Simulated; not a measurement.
# TaO₂: a line through a two-coordinate scan, part 2 of 2

One line of a two-coordinate grid on TaO₂ (P4_2/mnm, No. 136; 6 atoms in the cell): c/a of the conventional cell is varied, at volume per atom = 12.569 Å³.

DFT PBEsol, scalar-relativistic, plane waves, PAW. Earlier steps stand in the parts before.

### Step 10. Grid point (12.569 Å³, 0.576)

input.yaml reads:

```yaml
crystal:
  lattice:
    - [5.0785754623, 0.0, 0.0]
    - [0.0, 5.0785754623, 0.0]
    - [0.0, 0.0, 2.9239379808]
  atoms:
    - { symbol: Ta, position: [0.0, 0.0, 0.5] }
    - { symbol: Ta, position: [0.5, 0.5, 0.0] }
    - { symbol: O, position: [0.7134820449, 0.2865179551, 0.5] }
    - { symbol: O, position: [0.2865179551, 0.7134820449, 0.5] }
    - { symbol: O, position: [0.2134820449, 0.2134820449, 0.0] }
    - { symbol: O, position: [0.7865179551, 0.7865179551, 0.0] }
basis:
  ecutwfc: 520.0
kpoints:
  mp_grid: { grid: [10, 10, 16] }
hamiltonian:
  xc: pbesol
  pseudopotentials: { kind: paw, paw: { folder: soft_1 } }
scf:
  occupations: { method: gaussian, width: 0.15 }
output:
  forces: true
  stress: true
  eigenvalues: true
```

The run is started by

```console
$ dft run input.yaml --threads 4 --pin off --max-ram 8192MiB --backend cpu --events-out ev --progress --plain --runs-dir out
```

Log, shortened:

```text
[...]
SCF converged after 9 iterations
Free energy (F): -21863.614545 eV
[...]
E sigma→0 (E₀):  -21863.600927 eV
Entropy (-TS):   -0.027235 eV (-4.539 meV/atom)
Fermi energy:    12.246780 eV
[...]
--- Forces (eV/Å), atoms counted from 1 ---
  atom   1  Ta     0.00000000    -0.00000000     0.00000000
  atom   2  Ta     0.00000000     0.00000000     0.00000000
  atom   3  O     -0.14421381     0.14421381     0.00000000
  atom   4  O      0.14421381    -0.14421381     0.00000000
  atom   5  O     -0.14421381    -0.14421381     0.00000000
  atom   6  O      0.14421381     0.14421381     0.00000000
[...]
--- Stress (GPa, compression-positive) ---
      -18.032495       0.000000       0.000000
        0.000000     -18.032495       0.000000
        0.000000       0.000000     -18.094184
  P = ⅓ Tr σ = -18.0531 GPa (-180.531 kbar)
--- Band table (eV; the first three rows and the last of 189) ---
[...]
```

Run time: 10 s. Hardware: 4 threads of Arm Neoverse V1, shared host; peak memory 0.69 GiB.

On the map this point reads 56 meV/atom.

### Step 11. Grid point (12.569 Å³, 0.590)

Changes to input.yaml since step 10:

```diff
@@ -2,5 +2,5 @@
   lattice:
-    - [5.0785754623, 0.0, 0.0]
-    - [0.0, 5.0785754623, 0.0]
-    - [0.0, 0.0, 2.9239379808]
+    - [5.0378945104, 0.0, 0.0]
+    - [0.0, 5.0378945104, 0.0]
+    - [0.0, 0.0, 2.9713501822]
   atoms:
```

The run is started by

```console
$ dft run input.yaml --threads 4 --pin off --max-ram 8192MiB --backend cpu --events-out ev --progress --plain --runs-dir out
```

Log, shortened:

```text
[...]
SCF converged after 9 iterations
Free energy (F): -21863.592522 eV
[...]
E sigma→0 (E₀):  -21863.578219 eV
Entropy (-TS):   -0.028606 eV (-4.768 meV/atom)
Fermi energy:    12.351575 eV
[...]
--- Forces (eV/Å), atoms counted from 1 ---
  atom   1  Ta     0.00000000    -0.00000000     0.00000000
  atom   2  Ta     0.00000000     0.00000000     0.00000000
  atom   3  O     -0.23251789     0.23251789     0.00000000
  atom   4  O      0.23251789    -0.23251789     0.00000000
  atom   5  O     -0.23251789    -0.23251789     0.00000000
  atom   6  O      0.23251789     0.23251789     0.00000000
[...]
--- Stress (GPa, compression-positive) ---
      -16.122880       0.000000       0.000000
        0.000000     -16.122880       0.000000
        0.000000       0.000000     -21.787526
  P = ⅓ Tr σ = -18.0111 GPa (-180.111 kbar)
--- Band table (eV; the first three rows and the last of 189) ---
[...]
```

Run time: 9.3 s. Hardware: 4 threads of Arm Neoverse V1, shared host; peak memory 0.69 GiB.

That is 60 meV/atom from the zero.

### Step 12. Variant: hubbard.sites [{species: Ta, l: d, u_eff: 4.0}], hubbard.double_counting fll, chi_scale 0.0

Changes to input.yaml since step 11:

```diff
@@ -19,7 +19,9 @@
   pseudopotentials: { kind: paw, paw: { folder: soft_1 } }
+  hubbard: { sites: [{ species: Ta, l: d, u_eff: 4.0 }], double_counting: fll }
 scf:
   occupations: { method: gaussian, width: 0.15 }
+  initial_density: { chi_scale: 0.0 }
 output:
   forces: true
+  eigenvalues: true
   stress: true
-  eigenvalues: true
```

The run is started by

```console
$ dft run input.yaml --threads 4 --pin off --max-ram 8192MiB --backend cpu --events-out ev --progress --plain --runs-dir out
```

Log, shortened:

```text
Warning: <dir> the record states the generating functional pbe (its physics header spells it `PBE`), which answers neither for hamiltonian.xc's functional nor for the pbesol family's — results may be inconsistent (PPs are generated against a specific XC)
[...]
Warning: RAYON_NUM_THREADS=4 ignored (pool sized by the plan → 4); use --threads N
Ta: projections on atomic orbitals take those of the free atom [Kr 4d10 4f14] 5s2 5p6 5d3 6s2, of charge +0.00 (hamiltonian.pseudopotentials.projection_atoms); the dataset's partial waves leave at most 5.8e-5 of an orbital's norm unspanned inside its sphere
O: projections on atomic orbitals take those of the free atom [He] 2s2 2p4, of charge +0.00 (hamiltonian.pseudopotentials.projection_atoms); the dataset's partial waves leave at most 1.9e-8 of an orbital's norm unspanned inside its sphere
[...]
[... 3 set-up lines as earlier in the session ...]
[...]
SCF iter   1: F=—  HF=-21862.074879 eV  |F-HF|=—  |Δ(HF+E_count)|=         —  Δρ=1.81e-1  dr2=2.60e1  ethr=3.10e-3  ⟨swp⟩=4.9  Hψ=23832  notcnv=0
[...]
SCF iter   9: F=-21855.510037 eV  HF=-21855.510037 eV  |F-HF|=1.95e-8  |Δ(HF+E_count)|=   3.25e-7  Δρ=8.70e-6  dr2=5.89e-8  ethr=2.00e-10  ⟨swp⟩=12.0  Hψ=29425  notcnv=0
[...]
SCF converged after 9 iterations
Free energy (F): -21855.510037 eV
[...]
E sigma→0 (E₀):  -21855.504806 eV
Entropy (-TS):   -0.010462 eV (-1.744 meV/atom)
Fermi energy:    12.786202 eV
[...]
--- Forces (eV/Å), atoms counted from 1 ---
  atom   1  Ta     0.00000000    -0.00000000     0.00000000
  atom   2  Ta     0.00000000     0.00000000     0.00000000
  atom   3  O      0.04917583    -0.04917583     0.00000000
  atom   4  O     -0.04917583     0.04917583     0.00000000
  atom   5  O      0.04917583     0.04917583     0.00000000
  atom   6  O     -0.04917583    -0.04917583     0.00000000
[...]
--- Stress (GPa, compression-positive) ---
      -12.335590       0.000000       0.000000
        0.000000     -12.335590       0.000000
        0.000000       0.000000     -17.432693
  P = ⅓ Tr σ = -14.0346 GPa (-140.346 kbar)
--- Band table (eV; the first three rows and the last of 189) ---
[...]
Occupation matrices written to <dir>
```

Wall time 13 s (4 threads of Arm Neoverse V1, shared host); peak memory 1.1 GiB.

```
    run     ending                                        energy change  pressure (GPa)  gap (eV)  force (eV/Å)  cycles   time
step 11  converged                                                    0           -18.0      0.00          0.33       9  9.3 s
variant  converged  +1.35 eV/atom (U changed: no physical gain or loss)           -14.0      0.00          0.07       9   13 s
```

Changing the Hubbard U and start moves the energy by +1.35 eV/atom, and the pressure goes from -18.0 to -14.0 GPa and the largest force goes from 0.33 to 0.07 eV/Å. The U term adds an energy of its own, so the shift says nothing about which run is better. Cost: 13 s against 9.3 s.

### Step 13. Point (12.569 Å³, 0.604)

Changes to input.yaml since step 11:

```diff
@@ -2,5 +2,5 @@
   lattice:
-    - [5.0378945104, 0.0, 0.0]
-    - [0.0, 5.0378945104, 0.0]
-    - [0.0, 0.0, 2.9713501822]
+    - [4.997549279, 0.0, 0.0]
+    - [0.0, 4.997549279, 0.0]
+    - [0.0, 0.0, 3.0195192743]
   atoms:
```

The run is started by

```console
$ dft run input.yaml --threads 4 --pin off --max-ram 8192MiB --backend cpu --events-out ev --progress --plain --runs-dir out
```

Log, shortened:

```text
Warning: <dir> the record states the generating functional pbe (its physics header spells it `PBE`), which answers neither for hamiltonian.xc's functional nor for the pbesol family's — results may be inconsistent (PPs are generated against a specific XC)
[...]
Warning: RAYON_NUM_THREADS=4 ignored (pool sized by the plan → 4); use --threads N
[...]
[... 4 set-up lines as earlier in the session ...]
[...]
Crystal: 6 atoms, lattice volume = 75.414 Å³
Basis set: ecut = 520 eV, 2055 PW (Γ), exchange–correlation on 80×80×48 points (8 copies of the dense FFT grid, shifted against one another)
Bands: 31, of which v1, the nominal top of the filled ones, is band 25 counted from 1 (24 counted from 0)
[... 2 set-up lines as earlier in the session ...]
k-points: 189 of 1600
[...]
SCF iter   1: F=—  HF=-21863.653652 eV  |F-HF|=—  |Δ(HF+E_count)|=         —  Δρ=5.16e-2  dr2=1.28e0  ethr=3.10e-3  ⟨swp⟩=5.1  Hψ=24599  notcnv=0
[...]
SCF iter   9: F=-21863.530108 eV  HF=-21863.530108 eV  |F-HF|=1.48e-9  |Δ(HF+E_count)|=   6.12e-8  Δρ=1.96e-6  dr2=2.01e-9  ethr=2.00e-10  ⟨swp⟩=8.7  Hψ=23240  notcnv=0
[...]
SCF converged after 9 iterations
Free energy (F): -21863.530108 eV
[...]
E sigma→0 (E₀):  -21863.514840 eV
Entropy (-TS):   -0.030535 eV (-5.089 meV/atom)
Fermi energy:    12.450502 eV
[...]
--- Forces (eV/Å), atoms counted from 1 ---
  atom   1  Ta     0.00000000    -0.00000000     0.00000000
  atom   2  Ta     0.00000000     0.00000000     0.00000000
  atom   3  O     -0.34044547     0.34044547     0.00000000
  atom   4  O      0.34044547    -0.34044547     0.00000000
  atom   5  O     -0.34044547    -0.34044547     0.00000000
  atom   6  O      0.34044547     0.34044547     0.00000000
[...]
--- Stress (GPa, compression-positive) ---
      -14.226215       0.000000       0.000000
        0.000000     -14.226215       0.000000
        0.000000       0.000000     -24.970714
  P = ⅓ Tr σ = -17.8077 GPa (-178.077 kbar)
--- Band table (eV; the first three rows and the last of 189) ---
[...]
```

It took 9.8 s on 4 threads of Arm Neoverse V1, shared host; peak memory 0.69 GiB.

That is 70 meV/atom from the zero.

### Step 14. The run at (12.569 Å³, 0.619)

Changes to input.yaml since step 13:

```diff
@@ -2,5 +2,5 @@
   lattice:
-    - [4.997549279, 0.0, 0.0]
-    - [0.0, 4.997549279, 0.0]
-    - [0.0, 0.0, 3.0195192743]
+    - [4.9576648564, 0.0, 0.0]
+    - [0.0, 4.9576648564, 0.0]
+    - [0.0, 0.0, 3.0682987796]
   atoms:
```

The run is started by

```console
$ dft run input.yaml --threads 4 --pin off --max-ram 8192MiB --backend cpu --events-out ev --progress --plain --runs-dir out
```

Log, shortened:

```text
Warning: <dir> the record states the generating functional pbe (its physics header spells it `PBE`), which answers neither for hamiltonian.xc's functional nor for the pbesol family's — results may be inconsistent (PPs are generated against a specific XC)
[...]
Warning: RAYON_NUM_THREADS=4 ignored (pool sized by the plan → 4); use --threads N
[...]
[... 4 set-up lines as earlier in the session ...]
[...]
Crystal: 6 atoms, lattice volume = 75.414 Å³
Basis set: ecut = 520 eV, 2047 PW (Γ), exchange–correlation on 80×80×48 points (8 copies of the dense FFT grid, shifted against one another)
Bands: 31, of which v1, the nominal top of the filled ones, is band 25 counted from 1 (24 counted from 0)
[... 2 set-up lines as earlier in the session ...]
k-points: 189 of 1600
[...]
SCF iter   1: F=—  HF=-21863.533351 eV  |F-HF|=—  |Δ(HF+E_count)|=         —  Δρ=5.13e-2  dr2=1.22e0  ethr=3.10e-3  ⟨swp⟩=5.1  Hψ=24547  notcnv=0
[...]
SCF iter   8: F=-21863.431445 eV  HF=-21863.431445 eV  |F-HF|=2.81e-8  |Δ(HF+E_count)|=   2.65e-6  Δρ=1.25e-5  dr2=9.83e-8  ethr=2.00e-10  ⟨swp⟩=8.1  Hψ=29210  notcnv=0
[...]
SCF converged after 8 iterations
Free energy (F): -21863.431445 eV
[...]
E sigma→0 (E₀):  -21863.414962 eV
Entropy (-TS):   -0.032967 eV (-5.495 meV/atom)
Fermi energy:    12.543018 eV
[...]
--- Forces (eV/Å), atoms counted from 1 ---
  atom   1  Ta     0.00000000    -0.00000000     0.00000000
  atom   2  Ta     0.00000000    -0.00000000     0.00000000
  atom   3  O     -0.46562110     0.46562110     0.00000000
  atom   4  O      0.46562110    -0.46562110     0.00000000
  atom   5  O     -0.46562110    -0.46562110     0.00000000
  atom   6  O      0.46562110     0.46562110     0.00000000
[...]
--- Stress (GPa, compression-positive) ---
      -12.330148       0.000000       0.000000
        0.000000     -12.330148       0.000000
        0.000000       0.000000     -27.672484
  P = ⅓ Tr σ = -17.4443 GPa (-174.443 kbar)
--- Band table (eV; the first three rows and the last of 189) ---
[...]
```

Wall time 9 s (4 threads of Arm Neoverse V1, shared host); peak memory 0.69 GiB.

That is 87 meV/atom from the zero.

### Step 15. Grid point (12.569 Å³, 0.634)

Changes to input.yaml since step 14:

```diff
@@ -2,5 +2,5 @@
   lattice:
-    - [4.9576648564, 0.0, 0.0]
-    - [0.0, 4.9576648564, 0.0]
-    - [0.0, 0.0, 3.0682987796]
+    - [4.9179892252, 0.0, 0.0]
+    - [0.0, 4.9179892252, 0.0]
+    - [0.0, 0.0, 3.1180051688]
   atoms:
```

The run is started by

```console
$ dft run input.yaml --threads 4 --pin off --max-ram 8192MiB --backend cpu --events-out ev --progress --plain --runs-dir out
```

Log, shortened:

```text
Warning: <dir> the record states the generating functional pbe (its physics header spells it `PBE`), which answers neither for hamiltonian.xc's functional nor for the pbesol family's — results may be inconsistent (PPs are generated against a specific XC)
[...]
Warning: RAYON_NUM_THREADS=4 ignored (pool sized by the plan → 4); use --threads N
[...]
[... 4 set-up lines as earlier in the session ...]
[...]
Crystal: 6 atoms, lattice volume = 75.414 Å³
Basis set: ecut = 520 eV, 2031 PW (Γ), exchange–correlation on 80×80×48 points (8 copies of the dense FFT grid, shifted against one another)
Bands: 31, of which v1, the nominal top of the filled ones, is band 25 counted from 1 (24 counted from 0)
[... 2 set-up lines as earlier in the session ...]
k-points: 189 of 1600
[...]
SCF iter   1: F=—  HF=-21863.389593 eV  |F-HF|=—  |Δ(HF+E_count)|=         —  Δρ=5.13e-2  dr2=1.18e0  ethr=3.10e-3  ⟨swp⟩=5.1  Hψ=24610  notcnv=0
[...]
SCF iter   8: F=-21863.299274 eV  HF=-21863.299274 eV  |F-HF|=2.93e-8  |Δ(HF+E_count)|=   2.42e-6  Δρ=1.17e-5  dr2=8.50e-8  ethr=2.00e-10  ⟨swp⟩=8.0  Hψ=29346  notcnv=0
[...]
SCF converged after 8 iterations
Free energy (F): -21863.299274 eV
[...]
E sigma→0 (E₀):  -21863.281436 eV
Entropy (-TS):   -0.035675 eV (-5.946 meV/atom)
Fermi energy:    12.628893 eV
[...]
--- Forces (eV/Å), atoms counted from 1 ---
  atom   1  Ta     0.00000000    -0.00000000     0.00000000
  atom   2  Ta     0.00000000     0.00000000     0.00000000
  atom   3  O     -0.60522859     0.60522859     0.00000000
  atom   4  O      0.60522859    -0.60522859     0.00000000
  atom   5  O     -0.60522859    -0.60522859     0.00000000
  atom   6  O      0.60522859     0.60522859     0.00000000
[...]
--- Stress (GPa, compression-positive) ---
      -10.403523       0.000000       0.000000
        0.000000     -10.403523       0.000000
        0.000000       0.000000     -29.944529
  P = ⅓ Tr σ = -16.9172 GPa (-169.172 kbar)
--- Band table (eV; the first three rows and the last of 189) ---
[...]
```

Wall time 9.4 s (4 threads of Arm Neoverse V1, shared host); peak memory 0.69 GiB.

Energy on the map's scale: 109 meV/atom.

### Step 16. Grid point (12.569 Å³, 0.649)

Changes to input.yaml since step 15:

```diff
@@ -2,5 +2,5 @@
   lattice:
-    - [4.9179892252, 0.0, 0.0]
-    - [0.0, 4.9179892252, 0.0]
-    - [0.0, 0.0, 3.1180051688]
+    - [4.8785520219, 0.0, 0.0]
+    - [0.0, 4.8785520219, 0.0]
+    - [0.0, 0.0, 3.1686195382]
   atoms:
```

The run is started by

```console
$ dft run input.yaml --threads 4 --pin off --max-ram 8192MiB --backend cpu --events-out ev --progress --plain --runs-dir out
```

Log, shortened:

```text
[...]
SCF converged after 8 iterations
Free energy (F): -21863.136374 eV
[...]
E sigma→0 (E₀):  -21863.117185 eV
Entropy (-TS):   -0.038378 eV (-6.396 meV/atom)
Fermi energy:    12.707477 eV
[...]
--- Forces (eV/Å), atoms counted from 1 ---
  atom   1  Ta     0.00000000    -0.00000000     0.00000000
  atom   2  Ta     0.00000000    -0.00000000    -0.00000000
  atom   3  O     -0.75516031     0.75516031     0.00000000
  atom   4  O      0.75516031    -0.75516031    -0.00000000
  atom   5  O     -0.75516031    -0.75516031     0.00000000
  atom   6  O      0.75516031     0.75516031    -0.00000000
[...]
--- Stress (GPa, compression-positive) ---
       -8.427120       0.000000       0.000000
        0.000000      -8.427120       0.000000
        0.000000       0.000000     -31.815201
  P = ⅓ Tr σ = -16.2231 GPa (-162.231 kbar)
--- Band table (eV; the first three rows and the last of 189) ---
[...]
```

Run time: 8.6 s. Hardware: 4 threads of Arm Neoverse V1, shared host; peak memory 0.69 GiB.

On the map this point reads 136 meV/atom.

### Step 17. What came out

The summary covers parts 1 to 2.

```
c/a of the conventional cell  step  energy (meV/atom)  slope (meV/atom per unit)  pressure (GPa)  largest force on an atom (eV/Å)
                       0.510     3                165                      −3814          −15.73                             0.00
                       0.523     4                124                      −2841          −16.55                             0.01
                       0.536     5                 93                      −1981          −17.19                             0.00
                       0.549     8                 72                      −1230          −17.64                             0.04
                       0.562     9                 60                       −569          −17.93                             0.11
                       0.576    10                 56                          6          −18.05                             0.20
                       0.590    11                 60                        502          −18.01                             0.33
                       0.604    13                 70                        930          −17.81                             0.48
                       0.619    14                 87                       1296          −17.44                             0.66
                       0.634    15                109                       1612          −16.92                             0.86
                       0.649    16                136                       1883          −16.22                             1.07
```

Energies count from the relaxed crystal. Slopes come from the forces (and the stress, where the cell changes), not from differences of energies.

```
                                                                                                                            run                                                                                                  outcome
                                                                              step 6, run with total_charge 10 (against step 5)                                                             converged, 10 SCF cycles; not a sound result
step 12, run with hubbard.sites [{species: Ta, l: d, u_eff: 4.0}], hubbard.double_counting fll, chi_scale 0.0 (against step 11)  +1.35 eV/atom; the pressure goes from -18.0 to -14.0 GPa; the largest force goes from 0.33 to 0.07 eV/Å
```

**Reading.** The lowest point of the line is at 0.576, 56 meV/atom from the zero. Energies and slopes round the minimum, fitted together, put the minimum at 0.5756, with a curvature of about 39000 meV/atom per (unit)². The highest point computed, at 0.510, lies 109 meV/atom above the lowest. This is one cut through a surface in two coordinates; the map's lowest point lies off it. Spin-orbit coupling is left out for Ta.
